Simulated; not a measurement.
# Ti2CS: which structure is lowest, part 4 of 4

Which of 2 starting structures gives the lowest energy for Ti2CS? Each is relaxed alike.

DFT PBE, scalar-relativistic, plane waves, PAW. Earlier steps stand in the parts before.

### Step 9. Full relaxation (candidate B)


input.yaml reads:

```yaml
crystal:
  lattice:
    - [1.6103596737, 0.9297415911, 5.6699091175]
    - [-1.6103596737, 0.9297415911, 5.6699091175]
    - [0.0, -1.8594831822, 5.6699091175]
  atoms:
    - { symbol: Ti, position: [0.230893222, 0.230893222, 0.230893222] }
    - { symbol: Ti, position: [0.769106778, 0.769106778, 0.769106778] }
    - { symbol: C, position: [0.5, 0.5, 0.5] }
    - { symbol: S, position: [0.0, 0.0, 0.0] }
basis:
  ecutwfc: 420
kpoints:
  mp_grid: { grid: [18, 18, 18] }
hamiltonian:
  xc: pbe
scf:
  occupations: { method: gaussian, width: 0.1 }
output:
  forces: true
  stress: true
  eigenvalues: true
relax:
  adjacent_minimum: "off"
  f_tol: 0.01
  max_steps: 80
  cell: { stress_tol: 0.05 }
```

Launch:

```console
> dft run input.yaml --threads 1 --pin off --max-ram 2560MiB --backend cpu --events-out ev --progress --plain --runs-dir out
```

The log of the run:

```text
Warning: RAYON_NUM_THREADS=1 ignored (pool sized by the plan → 1); use --threads N
basis.fft_grid_basis auto: the FFT boxes are laid along the combinations [[1, 0, -1], [0, 1, -1], [0, 0, 1]] of the cell's own vectors, 3.221, 3.221 and 5.967 Å long. The dense box has 24×24×40 points. Along the cell's own vectors, as sized, it would have 40×40×40, 2.78 times as many. Of the 12 symmetry operations that the crystal satisfies within crystal.symmetry.tolerance (time reversal apart; of a slab, those that keep its plane) the dense box along the cell's own vectors carries 12, and the one as laid loses 8 of those. basis.fft_grid_basis: typed keeps the cell's own vectors: state it where this run's energies or levels are differenced outside the engine with another run's, or held beside a run that keeps those vectors.
Engine: dft, aarch64-unknown-linux-gnu
Pseudopotentials: kind: paw
Pseudopotential: Ti, paw, valence charge 12, recommended cutoff 420 eV (normal), Ti.paw
Pseudopotential: C, paw, valence charge 4, recommended cutoff 420 eV (normal), C.paw
Pseudopotential: S, paw, valence charge 6, recommended cutoff 420 eV (normal), S.paw
Functional definition: PBE
  parameter kappa = 0.804
  parameter beta = 0.06672455060314922
  exchange = pbe_x(kappa = kappa, mu = beta*pi^2/3)
  correlation = pbe_c(beta = beta)
Crystal: 4 atoms, lattice volume = 50.935 Å³
Basis set: ecut = 420 eV, 1015 PW (Γ), FFT grids on a1−a3, a2−a3, a3, exchange–correlation on 48×48×80 points (8 copies of the dense FFT grid, shifted against one another)
Bands: 21, of which v1, the nominal top of the filled ones, is band 17 counted from 1 (16 counted from 0)
Symmetry: 12 space group operations
Space group: R-3m (ITA 166), of the structure as read, at distance tolerance 3.7e-5 Å
k-points: 580 of 5832
Non-local potential: Ti, projectors of the file, l = 0: 3, l = 1: 2, l = 2: 3, l = 3: 1
Non-local potential: C, projectors of the file, l = 0: 2, l = 1: 2, l = 2: 1
Non-local potential: S, projectors of the file, l = 0: 2, l = 1: 2, l = 2: 2
PAW form: soft (Blöchl's): semilocal exchange-correlation on the pseudo side does not see the compensation charge
PAW one-centre angular grid: Ti, 590 points (default); XC on 64 Gauss nodes
PAW one-centre angular grid: C, 110 points (default); XC on 64 Gauss nodes
PAW one-centre angular grid: S, 110 points (default); XC on 64 Gauss nodes
Initial density: superposition of atomic densities (neutral atoms: chi_scale 0, normalization atom), corrected by the library's trained network
Initial wavefunctions: pseudopotential atomic-orbital guess
Functional: x = pbe(κ = 0.804, μ = 0.2195149727645171), c = pbe(β = 0.06672455060314922)
SCF iter   1: F=—  HF=-6157.023890 eV  |F-HF|=—  |Δ(HF+E_count)|=         —  Δρ=2.85e-3  dr2=3.93e-3  ethr=1.77e-3  ⟨swp⟩=5.0  Hψ=53723  notcnv=0
preconditioner: auto → Kerker (q_TF=auto, 2.551 Å⁻¹)  [metal: Δε(μ)=0.005 eV  Ē_g=6.833 eV  σ=0.100 eV  W_gap=0.03  n_scr=16 (ndim 8)  ℏωp=22.1 eV  f_vac=0.000  D(μ)=2.05/eV (n_scr^D=22)]
SCF iter   2: F=—  HF=-6157.022927 eV  |F-HF|=—  |Δ(HF+E_count)|=   9.63e-4  Δρ=1.65e-3  dr2=1.77e-3  ethr=1.16e-5  ⟨swp⟩=1.1  Hψ=17077  notcnv=0
SCF iter   3: F=—  HF=-6157.022880 eV  |F-HF|=—  |Δ(HF+E_count)|=   4.68e-5  Δρ=3.25e-4  dr2=1.89e-4  ethr=5.22e-6  ⟨swp⟩=2.4  Hψ=16242  notcnv=0
SCF iter   4: F=—  HF=-6157.022839 eV  |F-HF|=—  |Δ(HF+E_count)|=   4.14e-5  Δρ=1.08e-4  dr2=1.04e-5  ethr=5.57e-7  ⟨swp⟩=2.1  Hψ=16076  notcnv=0
SCF iter   5: F=—  HF=-6157.022893 eV  |F-HF|=—  |Δ(HF+E_count)|=   5.43e-5  Δρ=5.48e-5  dr2=1.85e-6  ethr=3.07e-8  ⟨swp⟩=2.2  Hψ=18116  notcnv=0
SCF iter   6: F=—  HF=-6157.022893 eV  |F-HF|=—  |Δ(HF+E_count)|=   2.65e-7  Δρ=1.51e-5  dr2=1.76e-7  ethr=5.43e-9  ⟨swp⟩=2.0  Hψ=16896  notcnv=0
SCF iter   7: F=-6157.022893 eV  HF=-6157.022893 eV  |F-HF|=3.99e-9  |Δ(HF+E_count)|=   5.50e-9  Δρ=4.37e-6  dr2=1.16e-8  ethr=2.94e-10  ⟨swp⟩=4.1  Hψ=39237  notcnv=0
SCF 1 converged in 7 iterations: F = -6157.022893 eV  dr2 = 1.16e-8
relax step   1: F+E_penalty+E_count = -6157.02289283 eV  Δ(F+E_penalty+E_count) = +0.000e0 eV  max|allowed force component| = 3.725e-4 eV/Å  Δτ_max = 0.0000 Å  P = +0.170 GPa  Ω = 50.935 Å³  (7 SCF iters, dr2 threshold 1.00e-7 eV, accepted)
Crystal: 4 atoms, lattice volume = 50.991 Å³
Initial density: handed on by an earlier stage of this run
Initial wavefunctions: those handed on with the density
iter 1 solved again at ethr=8.01e-8 eV; its pass at ethr=3.10e-3 eV (dr2=2.72e-5 eV) is discarded
SCF iter   1: F=—  HF=-6157.022834 eV  |F-HF|=—  |Δ(HF+E_count)|=         —  Δρ=2.27e-4  dr2=2.60e-5  ethr=8.01e-8  ⟨swp⟩=2.9  Hψ=76357  notcnv=0
preconditioner: auto → Kerker (q_TF=auto, 2.550 Å⁻¹)  [metal: Δε(μ)=0.003 eV  Ē_g=6.833 eV  σ=0.100 eV  W_gap=0.02  n_scr=16 (ndim 8)  ℏωp=22.1 eV  f_vac=0.000  D(μ)=2.05/eV (n_scr^D=22)]
SCF iter   2: F=—  HF=-6157.022885 eV  |F-HF|=—  |Δ(HF+E_count)|=   5.09e-5  Δρ=1.13e-4  dr2=7.94e-6  ethr=7.65e-8  ⟨swp⟩=2.2  Hψ=15220  notcnv=0
SCF iter   3: F=—  HF=-6157.022883 eV  |F-HF|=—  |Δ(HF+E_count)|=   1.80e-6  Δρ=3.55e-5  dr2=1.31e-6  ethr=2.33e-8  ⟨swp⟩=2.0  Hψ=16832  notcnv=0
iter 4 did not close the SCF: its close was put off for the readings that it lacked (scf_convergence_deferred on its scf_iter line)
SCF iter   4: F=-6157.022883 eV  HF=-6157.022883 eV  |F-HF|=1.09e-7  |Δ(HF+E_count)|=   3.53e-7  Δρ=9.80e-6  dr2=1.41e-7  ethr=3.85e-9  ⟨swp⟩=2.0  Hψ=16859  notcnv=0
iter 5 did not close the SCF: its close was put off for the readings that it lacked (scf_convergence_deferred on its scf_iter line)
SCF iter   5: F=-6157.022883 eV  HF=-6157.022883 eV  |F-HF|=1.07e-8  |Δ(HF+E_count)|=   3.01e-8  Δρ=3.77e-6  dr2=1.43e-8  ethr=4.15e-10  ⟨swp⟩=2.0  Hψ=15931  notcnv=0
SCF iter   6: F=-6157.022883 eV  HF=-6157.022883 eV  |F-HF|=6.36e-10  |Δ(HF+E_count)|=   3.72e-9  Δρ=1.08e-6  dr2=1.04e-9  ethr=4.20e-11  ⟨swp⟩=1.6  Hψ=36487  notcnv=0
SCF 2 converged in 6 iterations: F = -6157.022883 eV  dr2 = 1.04e-9
relax step   2: F+E_penalty+E_count = -6157.02288306 eV  Δ(F+E_penalty+E_count) = +9.770e-6 eV  max|allowed force component| = 2.420e-2 eV/Å  Δτ_max = 0.0008 Å  P = +0.015 GPa  Ω = 50.991 Å³  energy of the carried Pulay correction = -3.905e-5 eV  (6 SCF iters, dr2 threshold 2.49e-7 eV, accepted)
Crystal: 4 atoms, lattice volume = 50.980 Å³
iter 1 solved again at ethr=6.27e-8 eV; its pass at ethr=3.10e-3 eV (dr2=2.13e-5 eV) is discarded
SCF iter   1: F=—  HF=-6157.022929 eV  |F-HF|=—  |Δ(HF+E_count)|=         —  Δρ=1.26e-4  dr2=2.01e-5  ethr=6.27e-8  ⟨swp⟩=2.0  Hψ=72423  notcnv=0
preconditioner: auto → Kerker (q_TF=auto, 2.550 Å⁻¹)  [metal: Δε(μ)=0.004 eV  Ē_g=6.836 eV  σ=0.100 eV  W_gap=0.02  n_scr=16 (ndim 8)  ℏωp=22.1 eV  f_vac=0.000  D(μ)=2.06/eV (n_scr^D=22)]
SCF iter   2: F=—  HF=-6157.022981 eV  |F-HF|=—  |Δ(HF+E_count)|=   5.19e-5  Δρ=6.99e-5  dr2=7.47e-6  ethr=5.91e-8  ⟨swp⟩=1.1  Hψ=12270  notcnv=0
SCF iter   3: F=—  HF=-6157.022979 eV  |F-HF|=—  |Δ(HF+E_count)|=   1.82e-6  Δρ=2.32e-5  dr2=1.19e-6  ethr=2.20e-8  ⟨swp⟩=2.2  Hψ=15396  notcnv=0
iter 4 did not close the SCF: its close was put off for the readings that it lacked (scf_convergence_deferred on its scf_iter line)
SCF iter   4: F=-6157.022979 eV  HF=-6157.022979 eV  |F-HF|=8.44e-8  |Δ(HF+E_count)|=   2.83e-7  Δρ=9.87e-6  dr2=1.13e-7  ethr=3.49e-9  ⟨swp⟩=2.0  Hψ=16775  notcnv=0
iter 5 did not close the SCF: its close was put off for the readings that it lacked (scf_convergence_deferred on its scf_iter line)
SCF iter   5: F=-6157.022979 eV  HF=-6157.022979 eV  |F-HF|=4.15e-9  |Δ(HF+E_count)|=   2.54e-8  Δρ=4.38e-6  dr2=9.20e-9  ethr=3.33e-10  ⟨swp⟩=2.0  Hψ=16394  notcnv=0
SCF iter   6: F=-6157.022979 eV  HF=-6157.022979 eV  |F-HF|=1.33e-10  |Δ(HF+E_count)|=   2.30e-9  Δρ=9.09e-7  dr2=4.85e-10  ethr=2.71e-11  ⟨swp⟩=1.7  Hψ=36152  notcnv=0
SCF 3 converged in 6 iterations: F = -6157.022979 eV  dr2 = 4.85e-10
relax step   3: F+E_penalty+E_count = -6157.02297893 eV  Δ(F+E_penalty+E_count) = -9.587e-5 eV  max|allowed force component| = 3.637e-3 eV/Å  Δτ_max = 0.0007 Å  P = +0.021 GPa  Ω = 50.980 Å³  energy of the carried Pulay correction = -3.139e-5 eV  (6 SCF iters, dr2 threshold 1.97e-7 eV, accepted)
Initial wavefunctions: pseudopotential atomic-orbital guess (no wavefunctions were taken with the density)
iter 1 solved again at ethr=1.04e-8 eV; its pass at ethr=3.10e-3 eV (dr2=3.54e-6 eV) is discarded
SCF iter   1: F=—  HF=-6157.022954 eV  |F-HF|=—  |Δ(HF+E_count)|=         —  Δρ=4.14e-6  dr2=1.78e-9  ethr=1.04e-8  ⟨swp⟩=3.5  Hψ=87973  notcnv=0
SCF iter   2: F=—  HF=-6157.023008 eV  |F-HF|=—  |Δ(HF+E_count)|=   5.45e-5  Δρ=2.24e-6  dr2=5.31e-10  ethr=5.23e-12  ⟨swp⟩=2.7  Hψ=23559  notcnv=0
SCF iter   3: F=—  HF=-6157.023008 eV  |F-HF|=—  |Δ(HF+E_count)|=   1.12e-9  Δρ=8.12e-7  dr2=1.25e-10  ethr=1.56e-12  ⟨swp⟩=2.1  Hψ=15930  notcnv=0
iter 4 did not close the SCF: its close was put off for the readings that it lacked (scf_convergence_deferred on its scf_iter line)
SCF iter   4: F=-6157.023008 eV  HF=-6157.023008 eV  |F-HF|=7.28e-12  |Δ(HF+E_count)|=  1.35e-10  Δρ=1.28e-7  dr2=1.58e-11  ethr=1.00e-12  ⟨swp⟩=1.0  Hψ=12180  notcnv=0
iter 5 did not close the SCF: its close was put off for the readings that it lacked (scf_convergence_deferred on its scf_iter line)
SCF iter   5: F=-6157.023008 eV  HF=-6157.023008 eV  |F-HF|=1.82e-12  |Δ(HF+E_count)|=  1.82e-12  Δρ=4.40e-8  dr2=1.52e-12  ethr=1.00e-12  ⟨swp⟩=1.0  Hψ=12180  notcnv=0
iter 6 did not close the SCF: its close was put off for the readings that it lacked (scf_convergence_deferred on its scf_iter line)
SCF iter   6: F=-6157.023008 eV  HF=-6157.023008 eV  |F-HF|=9.09e-13  |Δ(HF+E_count)|=    0.00e0  Δρ=1.39e-8  dr2=2.98e-13  ethr=1.00e-12  ⟨swp⟩=1.0  Hψ=12180  notcnv=0
iter 7 did not close the SCF: its close was put off for the readings that it lacked (scf_convergence_deferred on its scf_iter line)
SCF iter   7: F=-6157.023008 eV  HF=-6157.023008 eV  |F-HF|=9.09e-13  |Δ(HF+E_count)|=  9.09e-13  Δρ=5.62e-9  dr2=2.70e-14  ethr=1.00e-12  ⟨swp⟩=1.0  Hψ=12180  notcnv=0
SCF iter   8: F=-6157.023008 eV  HF=-6157.023008 eV  |F-HF|=9.09e-13  |Δ(HF+E_count)|=  9.09e-13  Δρ=1.86e-9  dr2=3.25e-15  ethr=1.00e-12  ⟨swp⟩=1.8  Hψ=27407  notcnv=0
SCF 4 converged in 8 iterations: F = -6157.023008 eV  dr2 = 3.25e-15
relax step   4: F+E_penalty+E_count = -6157.02300808 eV  Δ(F+E_penalty+E_count) = -2.915e-5 eV  max|allowed force component| = 3.629e-3 eV/Å  Δτ_max = 0.0000 Å  P = +0.021 GPa  Ω = 50.980 Å³  stress off target by 2.14e-2 GPa  SCF on the basis re-selected at this cell (its energy is not comparable with the rows above)  (8 SCF iters)
basis re-selected at this cell: Δ(F+E_penalty+E_count) = -2.915e-5 eV, ΔP = +0.000 GPa vs the last step (what re-selecting the basis moved, of the pressure what is left beyond the Pulay correction that the steps carried, after the strain that the cell walked since its last selection, with what the two solves' SCF thresholds leave and, on support functions, any second-order correction that the steps lacked; it is no measure of the basis error at this ecutwfc). This SCF's stress stands 2.14e-2 GPa from its target on what of the cell is left free (relax.cell.stress_tol is 5.00e-2 GPa) and its largest allowed force component is 3.63e-3 eV/Å (relax.f_tol is 1.00e-2 eV/Å): within both
SCF converged after 8 iterations
Free energy (F): -6157.023008 eV
Harris-Foulkes:  -6157.023008 eV  (|F-HF|=9.09e-13)
Internal energy: -6157.012713 eV  (E = F + TS)
E sigma→0 (E₀):  -6157.017860 eV
Entropy (-TS):   -0.010295 eV (-2.574 meV/atom)
Fermi energy:    14.071149 eV
--- Per-component energies (eV) ---
  E_band       = -253.181059
  E_kinetic    = 745.353124
  E_local      = -1867.880546  (includes V_loc(G=0)·N_el)
  E_nonlocal   = 68.459190
  E_hartree    = 774.308196
  E_xc         = -344.098521
  E_vxc        = -396.398532  (∫ρ·V_xc dr)
  E_paw        = -2793.410469  (= ΣΔE_a)
  E_vpaw       = -351.330955  (= ΣTr[D̂ρ^β])
  E_aug_tail   = 0.000267  (compensation charges beyond the density's cutoff)
  E_ewald      = -2739.743954
  E_smearing   = -0.010295  (= −TS)
  E_closure    = 0.000000  (closes the sum)
  Σ components = -6157.023008   (vs F -6157.023008, Δ=0.00e0)
--- Forces (eV/Å), atoms counted from 1 ---
  atom   1  Ti    -0.00000000     0.00000000     0.00362860
  atom   2  Ti     0.00000000    -0.00000000    -0.00362860
  atom   3  C      0.00000000     0.00000000    -0.00000000
  atom   4  S      0.00000000     0.00000000    -0.00000000
  max |Σ_I F_I| component: 2.10e-30 eV/Å
--- Stress (GPa, compression-positive) ---
        0.021360       0.000000       0.000000
        0.000000       0.021360       0.000000
        0.000000       0.000000       0.021091
  P = ⅓ Tr σ = 0.0213 GPa (0.213 kbar)
--- Band table (eV; the first three rows and the last of 580) ---
  k-point 0: bands = ["-43.2509", "-43.1741", "-19.7708", "-19.3926", "-19.3926", "-19.3900", "-19.3238", "-19.3238", "-1.1274", "3.1493", "6.9842", "10.3844", "10.3844", "11.9956", "13.4081", "13.4081", "13.8148", "13.8148", "14.2075", "14.7331", "14.7331"]
  k-point 1: bands = ["-43.2496", "-43.1738", "-19.7679", "-19.4151", "-19.3955", "-19.3761", "-19.3297", "-19.3241", "-1.0864", "3.1619", "7.0417", "10.3411", "10.4041", "11.9325", "12.9254", "13.1274", "13.8454", "14.0598", "14.3141", "14.7855", "14.9016"]
  k-point 2: bands = ["-43.2458", "-43.1732", "-19.7596", "-19.4474", "-19.4037", "-19.3696", "-19.3457", "-19.3251", "-0.9660", "3.2006", "7.2047", "10.2164", "10.4595", "11.7175", "12.1818", "12.7126", "13.6941", "14.3781", "14.4216", "14.9137", "15.2561"]
  k-point 579: bands = ["-43.2495", "-43.1755", "-19.7417", "-19.4213", "-19.3916", "-19.3916", "-19.3248", "-19.3248", "-0.9452", "2.4937", "9.2448", "9.4073", "10.8659", "10.8659", "11.9087", "11.9087", "14.1132", "14.1132", "14.7454", "15.5157", "15.5157"]
--- Relaxed structure (3 steps of the walk, 3 accepted, 1 SCFs on fresh bases) ---
  F+E_penalty+E_count = -6157.02300808 eV   max|allowed force component| = 3.629e-3 eV/Å   (the final SCF, on the basis selected at the relaxed cell)
  cell:  # Å, volume = 50.9798 Å³
    - [1.6118927275818629, 0.9306267001741886, 5.6641570383355555]
    - [-1.6118927275818629, 0.9306267001741886, 5.6641570383355555]
    - [2.1476272212524582e-33, -1.8612534003483778, 5.6641570383355555]
  atoms:
    - { symbol: Ti, position: [0.2308873057361459, 0.2308873057361459, 0.2308873057361459] }
    - { symbol: Ti, position: [0.7691126942638541, 0.7691126942638541, 0.7691126942638541] }
    - { symbol: C, position: [0.5, 0.5, 0.5000000000000001] }
    - { symbol: S, position: [1.5935031614809814e-21, 1.593503161480916e-21, 1.5935031614809304e-21] }
```

Run time: 2.5 min. Hardware: 1 thread of Arm Neoverse V1, shared host; peak memory 0.78 GiB.

Step by step:

```
step  E - E(step 1) (eV/cell)  largest force component (eV/Å)  pressure (GPa)  volume (Å³)
   1                   0.0000                          0.0004            0.17        50.93
   2                   0.0000                          0.0242            0.02        50.99
   3                  -0.0001                          0.0036            0.02        50.98
   4                  -0.0001                          0.0036            0.02        50.98
```

Step 1 is the start. Step 4 repeats the geometry before it on a plane-wave basis chosen anew for that cell, so its energy need not be comparable with the rows above.

Lengths and angles in the start's conventional setting:

|  | before | after | change |
| --- | --- | --- | --- |
| a (Å) | 3.221 | 3.224 | +0.1 % |
| b (Å) | 3.221 | 3.224 | +0.1 % |
| c (Å) | 17.010 | 16.992 | -0.1 % |
| volume (Å³/atom) | 12.73 | 12.74 | +0.1 % |
| shortest distance (Å) | 2.157 | 2.158 | 0.0 % |
| space group (0.01 Å) | R-3m | R-3m | same |

The run keeps the 12 symmetry operations of the start, so it could not have lowered the symmetry.

### Step 10. Changing settings: ecutrho_ratio 9, mp_grid.grid [14, 14, 14], occupations.width 0.025

input.yaml reads:

```yaml
crystal:
  lattice:
    - [1.6118927276, 0.9306267002, 5.6641570383]
    - [-1.6118927276, 0.9306267002, 5.6641570383]
    - [0.0, -1.8612534003, 5.6641570383]
  atoms:
    - { symbol: Ti, position: [0.2308873057, 0.2308873057, 0.2308873057] }
    - { symbol: Ti, position: [0.7691126943, 0.7691126943, 0.7691126943] }
    - { symbol: C, position: [0.5, 0.5, 0.5] }
    - { symbol: S, position: [0.0, 0.0, 0.0] }
basis:
  ecutwfc: 420
  ecutrho_ratio: 9
kpoints:
  mp_grid: { grid: [14, 14, 14] }
hamiltonian:
  xc: pbe
scf:
  occupations: { method: gaussian, width: 0.025 }
output:
  forces: true
  eigenvalues: true
  stress: true
```

Launch:

```console
> dft run input.yaml --threads 1 --pin off --max-ram 2560MiB --backend cpu --events-out ev --progress --plain --runs-dir out
```

The log of the run (excerpt; [...] marks lines left out):

```text
Warning: RAYON_NUM_THREADS=1 ignored (pool sized by the plan → 1); use --threads N
[...]
[... 5 set-up lines as earlier in the session ...]
[...]
Crystal: 4 atoms, lattice volume = 50.980 Å³
[...]
  atom   1  Ti     0.00000000     0.00000000     0.00812060
  atom   2  Ti     0.00000000    -0.00000000    -0.00812060
  atom   3  C     -0.00000000     0.00000000     0.00000000
  atom   4  S      0.00000000     0.00000000     0.00000000
[...]
--- Stress (GPa, compression-positive) ---
       -0.025719      -0.000000      -0.000000
        0.000000      -0.025719       0.000000
        0.000000       0.000000       0.030655
  P = ⅓ Tr σ = -0.0069 GPa (-0.069 kbar)
--- Band table (eV; the first three rows and the last of 288) ---
[... band rows left out ...]
[...]
```

Run time: 17 s. Hardware: 1 thread of Arm Neoverse V1, shared host; peak memory 0.57 GiB.

```tsv
run	ending	energy change	pressure (GPa)	gap (eV)	force (eV/Å)	cycles	time
step 9	converged	0	0.0	0.00	0.00	-	2.5 min
variant	converged	-0.2 meV/atom (σ→0)	0.0	0.00	0.01	7	17 s
```

Changing the numerical grids, k-point mesh and smearing hardly moves the energy: -0.2 meV/atom.

### Step 11. Results

The summary covers parts 1 to 4.

Formation energies count from the elements, computed with the same settings in runs not shown here.

| candidate | start | space group at the end | atoms | volume (Å³/atom) | energy above the lowest (meV/atom) | gap on the mesh (eV) | formation energy (eV/atom) |
| --- | --- | --- | --- | --- | --- | --- | --- |
| A | structure reported for this formula (P6_3/mmc, No. 194) | P6_3/mmc | 8 | 12.50 | 0.0 | 0.00 | -1.272 |
| B | LiRhO2 type (R-3m, No. 166) | R-3m | 4 | 12.74 | 102.3 | 0.00 | -1.170 |

What this shows: The lowest is A, in P6_3/mmc; B follows 102 meV/atom higher. Other structures, not tried here, may lie lower. With -1.27 eV/atom the lowest lies under the elements, which doesn't yet make it stable against other compounds of them.
